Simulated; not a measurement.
# H4BrN: one candidate structure

Aim: relax H4BrN from this start, structure reported for this formula (P4/nmm, No. 129), and see where it ends.

Computed with an electronic-structure code (DFT PBEsol, scalar-relativistic, plane waves, PAW, unless a step's input says otherwise).

**1. The structure to begin with**

It takes space group P4/nmm (No. 129, tetragonal). Conventional cell: a = 5.826 Å, b = 5.826 Å, c = 4.136 Å, α = 90.00°, β = 90.00°, γ = 90.00°. H (site symmetry m) has 1 N at 1.05 Å as nearest neighbours. Around Br (site symmetry 4mm) lie 4 H at 2.45 Å. Around N (site symmetry -4m2) lie 4 H at 1.05 Å.

As a file:

```
CELL_PARAMETERS angstrom
5.82600 0.00000 0.00000
0.00000 5.82600 0.00000
0.00000 0.00000 4.13600
ATOMIC_POSITIONS crystal
H 0.00000 0.14700 0.14700
H 0.35300 0.50000 0.14700
H 0.00000 0.85300 0.14700
H 0.64700 0.50000 0.14700
H 0.50000 0.35300 0.85300
H 0.85300 0.00000 0.85300
H 0.50000 0.64700 0.85300
H 0.14700 0.00000 0.85300
Br 0.00000 0.50000 0.47000
Br 0.50000 0.00000 0.53000
N 0.00000 0.00000 0.00000
N 0.50000 0.50000 0.00000
```

This is candidate A: structure reported for this formula (P4/nmm, No. 129).

**2. Quick check of gap, pressure and forces (candidate A)**

Input file input.yaml:

```yaml
crystal:
  lattice:
    - [5.826, 0.0, 0.0]
    - [0.0, 5.826, 0.0]
    - [0.0, 0.0, 4.136]
  atoms:
    - { symbol: H, position: [0.0, 0.147, 0.147] }
    - { symbol: H, position: [0.353, 0.5, 0.147] }
    - { symbol: H, position: [0.0, 0.853, 0.147] }
    - { symbol: H, position: [0.647, 0.5, 0.147] }
    - { symbol: H, position: [0.5, 0.353, 0.853] }
    - { symbol: H, position: [0.853, 0.0, 0.853] }
    - { symbol: H, position: [0.5, 0.647, 0.853] }
    - { symbol: H, position: [0.147, 0.0, 0.853] }
    - { symbol: Br, position: [0.0, 0.5, 0.47] }
    - { symbol: Br, position: [0.5, 0.0, 0.53] }
    - { symbol: "N", position: [0.0, 0.0, 0.0] }
    - { symbol: "N", position: [0.5, 0.5, 0.0] }
basis:
  ecutwfc: 420
kpoints:
  mp_grid: { grid: [4, 4, 4] }
hamiltonian:
  xc: pbesol
scf:
  occupations: { method: gaussian, width: 0.1 }
  lower_state_search: "off"
output:
  forces: true
  stress: true
  eigenvalues: true
```

The run is started by

```console
> dft run input.yaml --threads 1 --pin off --max-ram 2560MiB --backend cpu --events-out ev --progress --plain --runs-dir out
```

Log (excerpt; [...] marks lines left out):

```text
[...]
SCF converged after 7 iterations
Free energy (F): -6362.047624 eV
[...]
E sigma→0 (E₀):  -6362.047624 eV
Fermi energy:    2.328468 eV
[...]
--- Forces (eV/Å), atoms counted from 1 ---
  atom   1  H      0.00000000    -0.05572263    -0.09482178
  atom   2  H      0.05572263     0.00000000    -0.09482178
  atom   3  H      0.00000000     0.05572263    -0.09482178
  atom   4  H     -0.05572263     0.00000000    -0.09482178
  atom   5  H      0.00000000     0.05572263     0.09482178
  atom   6  H      0.05572263     0.00000000     0.09482178
  atom   7  H      0.00000000    -0.05572263     0.09482178
  atom   8  H     -0.05572263     0.00000000     0.09482178
[...]
--- Stress (GPa, compression-positive) ---
       -1.978656       0.000000       0.000000
        0.000000      -1.978656       0.000000
        0.000000       0.000000      -1.886997
  P = ⅓ Tr σ = -1.9481 GPa (-19.481 kbar)
--- Band table (eV; the first three rows and the last of 18) ---
  k-point 0: bands = ["-17.5443", "-17.4344", "-12.1700", "-12.0542", "-7.2062", "-7.2062", "-6.9008", "-6.9008", "-6.8990", "-6.7834", "-0.5504", "-0.5504", "0.2726", "0.2726", "0.3140", "0.3640", "4.2930", "5.7607", "6.9255", "7.3060", "7.3681", "8.3708", "8.3708", "9.7119"]
[...]
```

Run time: 2.9 s. Hardware: 1 thread of Arm Neoverse V2, shared host; peak memory 0.36 GiB.

From the probe: pressure -1.9 GPa, largest force 0.28 eV/Å, gap on this mesh 3.93 eV. The gap decides the next run's mesh: 4×4×6 points and a smearing of 0.02 eV.

**3. The relaxation (candidate A)**

Changes to input.yaml since step 2:

```diff
@@ -21,3 +21,3 @@
 kpoints:
-  mp_grid: { grid: [4, 4, 4] }
+  mp_grid: { grid: [4, 4, 6] }
 hamiltonian:
@@ -25,4 +25,3 @@
 scf:
-  occupations: { method: gaussian, width: 0.1 }
-  lower_state_search: "off"
+  occupations: { method: gaussian, width: 0.02 }
 output:
@@ -31 +30,6 @@
   eigenvalues: true
+relax:
+  adjacent_minimum: "off"
+  f_tol: 0.01
+  max_steps: 80
+  cell: { stress_tol: 0.05 }
```

The run is started by

```console
> dft run input.yaml --threads 1 --pin off --max-ram 2560MiB --backend cpu --events-out ev --progress --plain --runs-dir out
```

Log:

```text
Warning: RAYON_NUM_THREADS=1 ignored (pool sized by the plan → 1); use --threads N
Engine: dft, aarch64-unknown-linux-gnu
Pseudopotentials: kind: paw
Pseudopotential: H, paw, valence charge 1, recommended cutoff 420 eV (normal), H.paw
Pseudopotential: Br, paw, valence charge 7, recommended cutoff 420 eV (normal), Br.paw
Pseudopotential: N, paw, valence charge 5, recommended cutoff 420 eV (normal), N.paw
Functional definition: PBEsol
  exchange = pbesol_x
  correlation = pbesol_c
Crystal: 12 atoms, lattice volume = 140.385 Å³
Basis set: ecut = 420 eV, 2729 PW (Γ), exchange–correlation on 80×80×60 points (8 copies of the dense FFT grid, shifted against one another)
Bands: 28, of which v1, the nominal top of the filled ones, is band 16 counted from 1 (15 counted from 0)
Symmetry: 16 space group operations
Space group: P4/nmm (ITA 129), of the structure as read, at distance tolerance 5.2e-5 Å
k-points: 24 of 96
Non-local potential: H, projectors of the file, l = 0: 2, l = 1: 1
Non-local potential: Br, projectors of the file, l = 0: 2, l = 1: 2, l = 2: 2
Non-local potential: N, projectors of the file, l = 0: 2, l = 1: 2, l = 2: 1
PAW form: soft (Blöchl's): semilocal exchange-correlation on the pseudo side does not see the compensation charge
PAW frozen core: Br, regenerated for the run's functional, and the local potential with it (the file was generated under x = pbe(κ = 0.804, μ = 0.2195149727645171), c = pbe(β = 0.06672455060314922))
PAW frozen core: N, regenerated for the run's functional, and the local potential with it (the file was generated under x = pbe(κ = 0.804, μ = 0.2195149727645171), c = pbe(β = 0.06672455060314922))
PAW one-centre angular grid: H, 110 points (default); XC on 64 Gauss nodes
PAW one-centre angular grid: Br, 110 points (default); XC on 64 Gauss nodes
PAW one-centre angular grid: N, 110 points (default); XC on 64 Gauss nodes
Initial density: superposition of atomic densities (neutral atoms: chi_scale 0, normalization atom), corrected by the library's trained network
Initial wavefunctions: pseudopotential atomic-orbital guess
Functional: x = pbesol(κ = 0.804, μ = 0.12345679012345678), c = pbesol(β = 0.046)
SCF iter   1: F=—  HF=-6362.052871 eV  |F-HF|=—  |Δ(HF+E_count)|=         —  Δρ=3.24e-3  dr2=1.06e-2  ethr=1.77e-3  ⟨swp⟩=6.3  Hψ=3602  notcnv=0  defer=2
preconditioner: auto → Resta (q_TF=auto, 2.132 Å⁻¹)  ε∞=2.5  [insulator: Δε(μ)=3.917 eV  Ē_g=13.383 eV  σ=0.020 eV  W_gap=1.00  n_scr=18 (ndim 8)  ℏωp=16.6 eV  f_vac=0.005  D(μ)=0.00/eV (n_scr^D=0)  ε∞_Penn≈2.5]
SCF iter   2: F=—  HF=-6362.048839 eV  |F-HF|=—  |Δ(HF+E_count)|=   4.03e-3  Δρ=1.60e-3  dr2=2.49e-3  ethr=3.32e-5  ⟨swp⟩=2.1  Hψ=1278  notcnv=0  defer=145
SCF iter   3: F=—  HF=-6362.048751 eV  |F-HF|=—  |Δ(HF+E_count)|=   8.81e-5  Δρ=2.43e-4  dr2=8.89e-5  ethr=7.78e-6  ⟨swp⟩=2.4  Hψ=890  notcnv=0  defer=145
SCF iter   4: F=—  HF=-6362.048860 eV  |F-HF|=—  |Δ(HF+E_count)|=   1.09e-4  Δρ=9.21e-5  dr2=1.10e-5  ethr=2.78e-7  ⟨swp⟩=2.0  Hψ=784  notcnv=0  defer=145
SCF iter   5: F=—  HF=-6362.048869 eV  |F-HF|=—  |Δ(HF+E_count)|=   8.60e-6  Δρ=3.14e-5  dr2=7.83e-7  ethr=3.43e-8  ⟨swp⟩=2.0  Hψ=823  notcnv=0  defer=145
SCF iter   6: F=-6362.048871 eV  HF=-6362.048871 eV  |F-HF|=2.91e-8  |Δ(HF+E_count)|=   1.62e-6  Δρ=5.58e-6  dr2=4.39e-8  ethr=3.13e-10  ⟨swp⟩=10.1  Hψ=3803  notcnv=0
SCF 1 converged in 6 iterations: F = -6362.048871 eV  dr2 = 4.39e-8
relax step   1: F+E_penalty+E_count = -6362.04887060 eV  Δ(F+E_penalty+E_count) = +0.000e0 eV  max|allowed force component| = 2.772e-1 eV/Å  Δτ_max = 0.0000 Å  P = -1.955 GPa  Ω = 140.385 Å³  (6 SCF iters, dr2 threshold 1.00e-7 eV, accepted)
Crystal: 12 atoms, lattice volume = 133.243 Å³
Basis set: ecut = 420 eV, 2617 PW (Γ), exchange–correlation on 80×80×60 points (8 copies of the dense FFT grid, shifted against one another)
Initial density: handed on by an earlier stage of this run
Initial wavefunctions: those handed on with the density
iter 1 solved again at ethr=3.91e-4 eV; its pass at ethr=3.10e-3 eV (dr2=1.25e-1 eV) is discarded
SCF iter   1: F=—  HF=-6362.178380 eV  |F-HF|=—  |Δ(HF+E_count)|=         —  Δρ=7.34e-3  dr2=1.28e-1  ethr=3.91e-4  ⟨swp⟩=2.2  Hψ=3952  notcnv=0
preconditioner: auto → Resta (q_TF=auto, 2.151 Å⁻¹)  ε∞=2.4  [insulator: Δε(μ)=4.240 eV  Ē_g=15.298 eV  σ=0.020 eV  W_gap=1.00  n_scr=18 (ndim 8)  ℏωp=18.2 eV  f_vac=0.000  D(μ)=0.00/eV (n_scr^D=0)  ε∞_Penn≈2.4]
SCF iter   2: F=—  HF=-6362.140945 eV  |F-HF|=—  |Δ(HF+E_count)|=   3.74e-2  Δρ=3.54e-3  dr2=1.86e-2  ethr=3.91e-4  ⟨swp⟩=2.5  Hψ=1206  notcnv=0
SCF iter   3: F=—  HF=-6362.136894 eV  |F-HF|=—  |Δ(HF+E_count)|=   4.05e-3  Δρ=1.19e-3  dr2=3.21e-3  ethr=5.82e-5  ⟨swp⟩=2.8  Hψ=1333  notcnv=0  defer=134
SCF iter   4: F=—  HF=-6362.136746 eV  |F-HF|=—  |Δ(HF+E_count)|=   1.48e-4  Δρ=3.01e-4  dr2=1.03e-4  ethr=1.00e-5  ⟨swp⟩=2.8  Hψ=1040  notcnv=0  defer=134
SCF iter   5: F=—  HF=-6362.136939 eV  |F-HF|=—  |Δ(HF+E_count)|=   1.93e-4  Δρ=6.63e-5  dr2=6.32e-6  ethr=3.21e-7  ⟨swp⟩=2.3  Hψ=898  notcnv=0  defer=134
SCF iter   6: F=-6362.136948 eV  HF=-6362.136948 eV  |F-HF|=1.76e-7  |Δ(HF+E_count)|=   9.08e-6  Δρ=1.25e-5  dr2=1.60e-7  ethr=3.75e-9  ⟨swp⟩=10.1  Hψ=3725  notcnv=0
SCF 2 converged in 6 iterations: F = -6362.136948 eV  dr2 = 1.60e-7
relax step   2: F+E_penalty+E_count = -6362.13694822 eV  Δ(F+E_penalty+E_count) = -8.808e-2 eV  max|allowed force component| = 1.187e-1 eV/Å  Δτ_max = 0.1955 Å  P = +0.800 GPa  Ω = 133.243 Å³  energy of the carried Pulay correction = +1.350e-2 eV  (6 SCF iters, dr2 threshold 1.20e-6 eV, accepted)
Crystal: 12 atoms, lattice volume = 134.156 Å³
iter 1 solved again at ethr=3.22e-5 eV; its pass at ethr=3.10e-3 eV (dr2=1.03e-2 eV) is discarded
SCF iter   1: F=—  HF=-6362.146779 eV  |F-HF|=—  |Δ(HF+E_count)|=         —  Δρ=1.97e-3  dr2=9.04e-3  ethr=3.22e-5  ⟨swp⟩=3.2  Hψ=3866  notcnv=0
preconditioner: auto → Resta (q_TF=auto, 2.149 Å⁻¹)  ε∞=2.4  [insulator: Δε(μ)=4.368 eV  Ē_g=15.190 eV  σ=0.020 eV  W_gap=1.00  n_scr=18 (ndim 8)  ℏωp=18.1 eV  f_vac=0.003  D(μ)=0.00/eV (n_scr^D=0)  ε∞_Penn≈2.4]
SCF iter   2: F=—  HF=-6362.144353 eV  |F-HF|=—  |Δ(HF+E_count)|=   2.43e-3  Δρ=8.78e-4  dr2=1.49e-3  ethr=2.83e-5  ⟨swp⟩=2.2  Hψ=1200  notcnv=0
SCF iter   3: F=—  HF=-6362.144065 eV  |F-HF|=—  |Δ(HF+E_count)|=   2.88e-4  Δρ=3.27e-4  dr2=2.57e-4  ethr=4.67e-6  ⟨swp⟩=2.3  Hψ=1043  notcnv=0
SCF iter   4: F=—  HF=-6362.144122 eV  |F-HF|=—  |Δ(HF+E_count)|=   5.76e-5  Δρ=8.32e-5  dr2=9.90e-6  ethr=8.04e-7  ⟨swp⟩=2.1  Hψ=1021  notcnv=0
SCF iter   5: F=-6362.144132 eV  HF=-6362.144132 eV  |F-HF|=5.52e-7  |Δ(HF+E_count)|=   9.31e-6  Δρ=1.71e-5  dr2=4.72e-7  ethr=3.75e-9  ⟨swp⟩=7.2  Hψ=3437  notcnv=0
SCF 3 converged in 5 iterations: F = -6362.144132 eV  dr2 = 4.72e-7
relax step   3: F+E_penalty+E_count = -6362.14413216 eV  Δ(F+E_penalty+E_count) = -7.184e-3 eV  max|allowed force component| = 2.760e-2 eV/Å  Δτ_max = 0.0663 Å  P = -0.017 GPa  Ω = 134.156 Å³  energy of the carried Pulay correction = +1.174e-2 eV  (5 SCF iters, dr2 threshold 1.20e-6 eV, accepted)
[... 9 lines left out ...]
relax step   4: F+E_penalty+E_count = -6362.14477770 eV  Δ(F+E_penalty+E_count) = -6.455e-4 eV  max|allowed force component| = 1.870e-2 eV/Å  Δτ_max = 0.0156 Å  P = +0.065 GPa  Ω = 134.203 Å³  energy of the carried Pulay correction = +1.165e-2 eV  (5 SCF iters, dr2 threshold 4.76e-8 eV, accepted)
[... 9 lines left out ...]
relax step   5: F+E_penalty+E_count = -6362.14445945 eV  Δ(F+E_penalty+E_count) = +3.182e-4 eV  max|allowed force component| = 5.091e-3 eV/Å  Δτ_max = 0.0067 Å  P = +0.029 GPa  Ω = 134.423 Å³  energy of the carried Pulay correction = +1.122e-2 eV  (5 SCF iters, dr2 threshold 2.18e-8 eV, accepted)
[... 9 lines left out ...]
relax step   6: F+E_penalty+E_count = -6362.13519416 eV  Δ(F+E_penalty+E_count) = +9.265e-3 eV  max|allowed force component| = 7.437e-3 eV/Å  Δτ_max = 0.0000 Å  P = -0.044 GPa  Ω = 134.423 Å³  stress off target by 6.27e-2 GPa  SCF on the basis re-selected at this cell (its energy is not comparable with the rows above)  (5 SCF iters)
[... 11 lines left out ...]
relax step   7: F+E_penalty+E_count = -6362.13682249 eV  Δ(F+E_penalty+E_count) = -1.628e-3 eV  max|allowed force component| = 1.953e-2 eV/Å  Δτ_max = 0.0093 Å  P = -0.085 GPa  Ω = 133.636 Å³  energy of the carried Pulay correction = +1.509e-3 eV  (6 SCF iters, dr2 threshold 9.84e-9 eV, accepted)
[... 9 lines left out ...]
relax step   8: F+E_penalty+E_count = -6362.13689085 eV  Δ(F+E_penalty+E_count) = -6.835e-5 eV  max|allowed force component| = 7.384e-4 eV/Å  Δτ_max = 0.0010 Å  P = -0.001 GPa  Ω = 133.648 Å³  energy of the carried Pulay correction = +1.487e-3 eV  (5 SCF iters, dr2 threshold 2.38e-8 eV, accepted)
iter 1 solved again at ethr=1.48e-7 eV; its pass at ethr=3.10e-3 eV (dr2=4.74e-5 eV) is discarded
SCF iter   1: F=—  HF=-6362.135183 eV  |F-HF|=—  |Δ(HF+E_count)|=         —  Δρ=2.94e-5  dr2=1.38e-7  ethr=1.48e-7  ⟨swp⟩=4.0  Hψ=5718  notcnv=0
preconditioner: auto → Resta (q_TF=auto, 2.150 Å⁻¹)  ε∞=2.4  [insulator: Δε(μ)=4.391 eV  Ē_g=15.208 eV  σ=0.020 eV  W_gap=1.00  n_scr=18 (ndim 8)  ℏωp=18.2 eV  f_vac=0.002  D(μ)=0.00/eV (n_scr^D=0)  ε∞_Penn≈2.4]
SCF iter   2: F=—  HF=-6362.135243 eV  |F-HF|=—  |Δ(HF+E_count)|=   6.05e-5  Δρ=1.54e-5  dr2=3.68e-8  ethr=4.31e-10  ⟨swp⟩=2.8  Hψ=1112  notcnv=0
SCF iter   3: F=—  HF=-6362.135243 eV  |F-HF|=—  |Δ(HF+E_count)|=   1.15e-7  Δρ=3.04e-6  dr2=4.78e-9  ethr=1.15e-10  ⟨swp⟩=2.1  Hψ=870  notcnv=0
SCF iter   4: F=-6362.135243 eV  HF=-6362.135243 eV  |F-HF|=5.82e-11  |Δ(HF+E_count)|=   2.31e-9  Δρ=2.52e-7  dr2=5.84e-11  ethr=1.00e-12  ⟨swp⟩=4.6  Hψ=2932  notcnv=0
SCF 9 converged in 4 iterations: F = -6362.135243 eV  dr2 = 5.84e-11
relax step   9: F+E_penalty+E_count = -6362.13524350 eV  Δ(F+E_penalty+E_count) = +1.647e-3 eV  max|allowed force component| = 9.181e-4 eV/Å  Δτ_max = 0.0000 Å  P = -0.008 GPa  Ω = 133.648 Å³  stress off target by 1.10e-2 GPa  SCF on the basis re-selected at this cell (its energy is not comparable with the rows above)  (4 SCF iters)
basis re-selected at this cell: Δ(F+E_penalty+E_count) = +1.647e-3 eV, ΔP = -0.007 GPa vs the last step (what re-selecting the basis moved, of the pressure what is left beyond the Pulay correction that the steps carried, after the strain that the cell walked since its last selection, with what the two solves' SCF thresholds leave and, on support functions, any second-order correction that the steps lacked; it is no measure of the basis error at this ecutwfc). This SCF's stress stands 1.10e-2 GPa from its target on what of the cell is left free (relax.cell.stress_tol is 5.00e-2 GPa) and its largest allowed force component is 9.18e-4 eV/Å (relax.f_tol is 1.00e-2 eV/Å): within both
SCF converged after 4 iterations
Free energy (F): -6362.135243 eV
Harris-Foulkes:  -6362.135243 eV  (|F-HF|=5.82e-11)
Internal energy: -6362.135243 eV  (E = F + TS)
E sigma→0 (E₀):  -6362.135243 eV
Fermi energy:    2.706255 eV
--- Per-component energies (eV) ---
  E_band       = -195.748030
  E_kinetic    = 637.818536
  E_local      = -1310.234314  (includes V_loc(G=0)·N_el)
  E_nonlocal   = 246.275316
  E_hartree    = 373.695136
  E_xc         = -710.300800
  E_vxc        = -448.195372  (∫ρ·V_xc dr)
  E_paw        = -4656.484783  (= ΣΔE_a)
  E_vpaw       = -68.793375  (= ΣTr[D̂ρ^β])
  E_aug_tail   = -0.009119  (compensation charges beyond the density's cutoff)
  E_ewald      = -943.135954
  E_core_change = 0.240738  (= ΣΔE_core)
  E_smearing   = -0.000000  (= −TS)
  E_closure    = -0.000000  (closes the sum)
  Σ components = -6362.135243   (vs F -6362.135243, Δ=0.00e0)
--- Forces (eV/Å), atoms counted from 1 ---
  atom   1  H      0.00000000    -0.00033558     0.00091811
  atom   2  H      0.00033558     0.00000000     0.00091811
  atom   3  H     -0.00000000     0.00033558     0.00091811
  atom   4  H     -0.00033558    -0.00000000     0.00091811
  atom   5  H     -0.00000000     0.00033558    -0.00091811
  atom   6  H      0.00033558     0.00000000    -0.00091811
  atom   7  H      0.00000000    -0.00033558    -0.00091811
  atom   8  H     -0.00033558    -0.00000000    -0.00091811
  atom   9  Br     0.00000000     0.00000000    -0.00035369
  atom  10  Br     0.00000000     0.00000000     0.00035369
  atom  11  N      0.00000000     0.00000000    -0.00000000
  atom  12  N      0.00000000     0.00000000     0.00000000
  max |Σ_I F_I| component: 1.90e-19 eV/Å
--- Stress (GPa, compression-positive) ---
       -0.011049       0.000000       0.000000
        0.000000      -0.011049       0.000000
        0.000000       0.000000      -0.001259
  P = ⅓ Tr σ = -0.0078 GPa (-0.078 kbar)
--- Band table (eV; the first three rows and the last of 24) ---
  k-point 0: bands = ["-17.0988", "-16.9408", "-12.0163", "-11.9293", "-6.8709", "-6.8709", "-6.4879", "-6.4879", "-6.3685", "-6.2462", "-0.3183", "-0.3183", "0.4660", "0.4833", "0.4833", "0.5107", "4.9018", "6.2205", "7.4045", "7.6556", "7.8020", "8.9264", "8.9264", "10.1217", "10.5457", "10.5457", "11.4147", "11.4147"]
  k-point 1: bands = ["-17.0817", "-16.9317", "-12.0570", "-11.8748", "-6.8361", "-6.8361", "-6.4744", "-6.4744", "-6.3875", "-6.3209", "-0.4194", "-0.4194", "-0.0076", "0.1732", "0.4720", "0.4720", "5.4803", "6.6072", "7.8914", "8.1789", "8.3455", "8.8557", "8.8557", "10.1846", "10.5097", "10.5097", "11.2727", "11.2727"]
  k-point 2: bands = ["-17.0471", "-16.9133", "-12.1064", "-11.7985", "-6.7628", "-6.7628", "-6.4655", "-6.4487", "-6.4487", "-6.4177", "-0.7188", "-0.6151", "-0.6151", "-0.4268", "0.4398", "0.4398", "6.6684", "7.5900", "8.5957", "8.7808", "8.7808", "9.0328", "9.7817", "10.2453", "10.5633", "10.5633", "10.9873", "10.9873"]
  k-point 23: bands = ["-16.9581", "-16.9581", "-11.9646", "-11.9646", "-6.7828", "-6.7828", "-6.7494", "-6.7494", "-6.2945", "-6.2945", "-0.3401", "-0.3401", "-0.2399", "-0.2399", "0.3792", "0.3792", "6.6524", "6.6524", "7.1982", "7.1982", "8.6367", "8.6367", "8.6768", "8.6768", "11.1448", "11.1448", "11.2391", "11.2391"]
--- Relaxed structure (7 steps of the walk, 7 accepted, 2 SCFs on fresh bases) ---
  F+E_penalty+E_count = -6362.13524350 eV   max|allowed force component| = 9.181e-4 eV/Å   (the final SCF, on the basis selected at the relaxed cell)
  cell:  # Å, volume = 133.6482 Å³
    - [5.683540319584172, -1.673165258001348e-33, 0.0]
    - [-1.673165258001348e-33, 5.683540319584172, 0.0]
    - [0.0, 0.0, 4.137378611013655]
  atoms:
    - { symbol: H, position: [-5.350293933909827e-20, 0.1510924535476544, 0.14546285008191015] }
    - { symbol: H, position: [0.3489075464523456, 0.5, 0.14546285008191015] }
    - { symbol: H, position: [-5.3502939339097875e-20, 0.8489075464523456, 0.14546285008191015] }
    - { symbol: H, position: [0.6510924535476545, 0.5, 0.14546285008191015] }
    - { symbol: H, position: [0.5, 0.3489075464523456, 0.8545371499180899] }
    - { symbol: H, position: [0.8489075464523456, -9.459939999086824e-20, 0.8545371499180899] }
    - { symbol: H, position: [0.5, 0.6510924535476545, 0.8545371499180899] }
    - { symbol: H, position: [0.1510924535476544, -9.459939999086817e-20, 0.8545371499180899] }
    - { symbol: Br, position: [-5.350293933909735e-20, 0.5, 0.4357218942363041] }
    - { symbol: Br, position: [0.5, -9.459939999086821e-20, 0.5642781057636959] }
    - { symbol: N, position: [-5.350293933909756e-20, -9.459939999086821e-20, 8.934531925906091e-19] }
    - { symbol: N, position: [0.5, 0.5, 8.934531925906095e-19] }
```

Wall time 37 s (1 thread of Arm Neoverse V2, shared host); peak memory 0.39 GiB.

Relaxation path:

| step | energy from step 1 (eV/cell) | largest force component (eV/Å) | pressure (GPa) | volume (Å³) |
| --- | --- | --- | --- | --- |
| 1 | 0.0000 | 0.2772 | -1.96 | 140.39 |
| 2 | -0.0881 | 0.1187 | 0.80 | 133.24 |
| 3 | -0.0953 | 0.0276 | -0.02 | 134.16 |
| 4 | -0.0959 | 0.0187 | 0.07 | 134.20 |
| 5 | -0.0956 | 0.0051 | 0.03 | 134.42 |
| 6 | -0.0863 | 0.0074 | -0.04 | 134.42 |
| 7 | -0.0880 | 0.0195 | -0.09 | 133.64 |
| 8 | -0.0880 | 0.0007 | 0.00 | 133.65 |
| 9 | -0.0864 | 0.0009 | -0.01 | 133.65 |

Step 1 is the start. Steps 6, 9 each repeat the geometry before them on a plane-wave basis chosen anew, so the energy can jump there without any move.

|  | before | after | change |
| --- | --- | --- | --- |
| a (Å) | 5.826 | 5.684 | -2.4 % |
| b (Å) | 5.826 | 5.684 | -2.4 % |
| c (Å) | 4.136 | 4.137 | 0.0 % |
| volume (Å³/atom) | 11.70 | 11.14 | -4.8 % |
| shortest distance (Å) | 1.050 | 1.049 | -0.2 % |
| space group (0.01 Å) | P4/nmm | P4/nmm | same |

Forces and stress were held to the start's 16 operations: a distortion of lower symmetry was not tested.

[end of part 1 of 2]
